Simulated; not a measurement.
**NH₂Br (triplet): trial inputs and their diagnosis at distance Br1–H2 along a hydrogen transfer = 1.524 Å**

2 inputs are run for NH₂Br (triplet) as typed; the log has to tell whether the result can be used and what must change.

Program: an electronic-structure code, Gaussian basis. Level of theory: the settings change from run to run. These are calculated values, not measurements.

8 further runs of the same task are left out: 1 for a mislabelled method, 7 that didn't finish.

### Step 1. The system

The geometry derives from fragments relaxed apart (PBE0/def2-TZVP) and kept rigid, so it is no stationary point. A hydrogen atom is moved between rigid fragments. No spin-orbit coupling is included. 

4 atoms, charge 0, spin multiplicity 3.

Atoms are counted from 1 here; the program's logs count them from 0.

Bond lengths: Br1–H2 1.524 Å, N3–H4 1.040 Å.

### Step 2. Input 1

in.yaml reads:

```yaml
crystal:
  periodic: [false, false, false]
  atoms:
    - {symbol: Br, position_ang: [-2.040270, 0.251057, 0.000000]}
    - {symbol: H, position_ang: [-0.516270, 0.251057, 0.000000]}
    - {symbol: N, position_ang: [1.143730, 0.251057, 0.000000]}
    - {symbol: H, position_ang: [1.412811, -0.753170, 0.000000]}
basis:
  gaussian: {orbitals: cc-pVDZ}
magnetization: {spin_polarized: false, initial_magnetization: 3}
correlation: {active_space: {window: {electrons: 4, orbitals: 8}, states: [{multiplicity: 3, weights: [1, 1, 0.5, 0.5]}], root: 0}}
scf: {lower_state_search: off}
```

Command:

```
> dft run in.yaml --threads 1 --pin off --events-out ev --progress --plain --max-ram 2393MiB
```

Log:

```text
Error: a molecule whose nuclei and cores have a total charge of 44 cannot have a net charge of 0 together with 3 unpaired electrons
```

Run time: 0.03 s. Hardware: 1 thread of Arm Neoverse V1, shared host.

**Diagnosis.** The run was refused. The number of unpaired electrons doesn't fit the electron count. Fix: make charge and initial_magnetization agree.

### Step 3. Input 2

in.yaml reads:

```yaml
crystal:
  periodic: [false, false, false]
  atoms:
    - {symbol: Br, position_ang: [-2.040270, 0.251057, 0.000000]}
    - {symbol: H, position_ang: [-0.516270, 0.251057, 0.000000]}
    - {symbol: N, position_ang: [1.143730, 0.251057, 0.000000]}
    - {symbol: H, position_ang: [1.412811, -0.753170, 0.000000]}
basis:
  gaussian: {orbitals: "6-31G*"}
magnetization: {spin_polarized: false, initial_magnetization: 2}
correlation: {method: sc_nevpt2, electrons: outside_noble_gas, active_space: {window: {electrons: 2, orbitals: 1}}}
```

Same command.

Log:

```text
Functional definition: HF
  name "HF"
  cite "Fock, Z. Phys. 61, 126 (1930) doi:10.1007/BF01340294"
  parent pbe
  exchange = exact_x
  correlation = 0
531 factors; integrals over basis functions are off by at most 8.4e-4 eV
mean field evaluation 1: about -71500.0838 eV, gradient 1.3e1 eV
mean field evaluation 2: about -71500.0844 eV, gradient 1.3e1 eV
mean field evaluation 4: about -71501.2203 eV, gradient 2.1e0 eV
mean field evaluation 8: about -71501.2639 eV, gradient 9.1e-2 eV
mean field -71501.26406449 eV, -2627.6229890725 hartree, gradient 1.5e-6 eV, S^2 2.000000; 0 other end points of the search recorded, 0 dependent functions left out
reference -71501.26406449 eV, -2627.6229890725 hartree; 23, 21 occupied and 31, 33 virtual orbitals, 531 factors
Error: 2 electrons in 1 orbitals form no window around the highest filled level of the reference
```

Wall time 0.67 s (1 thread of Arm Neoverse V1, shared host).

Diagnosis: The run stopped with an error. The active window can't be built from these electrons and orbitals. Fix: choose counts that fit the spin, the electrons and the basis.

### Step 4. Summary

```
input                level                ended                                                               cause    time
    1  CASSCF(4,8)/cc-pVDZ              refused     the number of unpaired electrons doesn't fit the electron count  0.03 s
    2   NEVPT2(2,1)/6-31G*  stopped by an error  the active window can't be built from these electrons and orbitals  0.67 s
```

1 refused, 1 stopped by an error.
